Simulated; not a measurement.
**CoO under changes of volume**

One of the cells (11.575 Å³/atom); the others are scaled copies at fixed shape and fractional positions:

```
Co O
1.0
     3.19765    0.00000    0.00000
    -1.59882    2.76924    0.00000
     0.00000    0.00000    5.22871
Co O
2 2
Cartesian
  0.0000 1.8462 2.6319
  0.0000 0.0000 0.0182
  0.0000 1.8462 4.5571
  0.0000 0.0000 1.9430
```

Measurements of this composition are mostly on another form, of space group No. 225.

* Program: an electronic-structure code
* Functional: r2SCAN
* Potentials or basis: all-electron LAPW, scalar-relativistic
* Basis error allowed: 0.002 eV/atom
* k mesh: 10 × 10 × 5
* Occupations: fermi-dirac, width 0.05 eV
* Spin: collinear spin, ferromagnetic start
* Starting moments: [2.0, 2.0, 0.0, 0.0] μB

```csv
volume (Å³/atom),energy over the lowest point (meV/atom),pressure (GPa),gap on the mesh (eV)
10.881,24.64,11.2,0.83
11.112,11.28,7.4,0.81
11.344,3.23,3.9,0.80
11.575,0.00,0.7,0.78
11.807,?,?,?
12.038,6.17,-4.8,0.75
12.270,14.74,-7.1,0.74
```

Q: What does the run at 11.807 Å³/atom give?

A: Energy over the lowest point 1.11 meV/atom; pressure -2.2 GPa; gap on the mesh 0.77 eV.

Worked out: A Birch-Murnaghan fit of order 3 (a polynomial in V^(-2/3)) to the other rows has its minimum at 11.63 Å³/atom with B0 = V·E''(V) = 147 GPa and B' = 4.2 at fixed shape and positions, which overstates the stiffness. It gives 1.14 meV/atom at 11.807 Å³/atom, against the run's 1.11, and -dE/dV = -2.2 GPa, against -2.2. A straight line through the other rows of the gap, of slope -0.755 eV per unit of ln V, gives 0.77 eV, against the run's 0.77.

Energies are extrapolated to zero smearing.

Caveats: an odd mesh through Γ misses points on the zone boundary, where band edges often lie; the starting moments weren't kept.

Time and hardware: 7 timed runs behind this (r2SCAN single point; inputs of 4 atoms) took 83 to 95 s of wall time each (median 87 s), on 4 threads of Arm Neoverse V2. Launch command: `dft run input.yaml --threads 4 --pin off --max-ram 12288MiB --backend cpu --events-out ev --progress --plain --runs-dir out`. The hosts were shared with other jobs. The program was a development build.
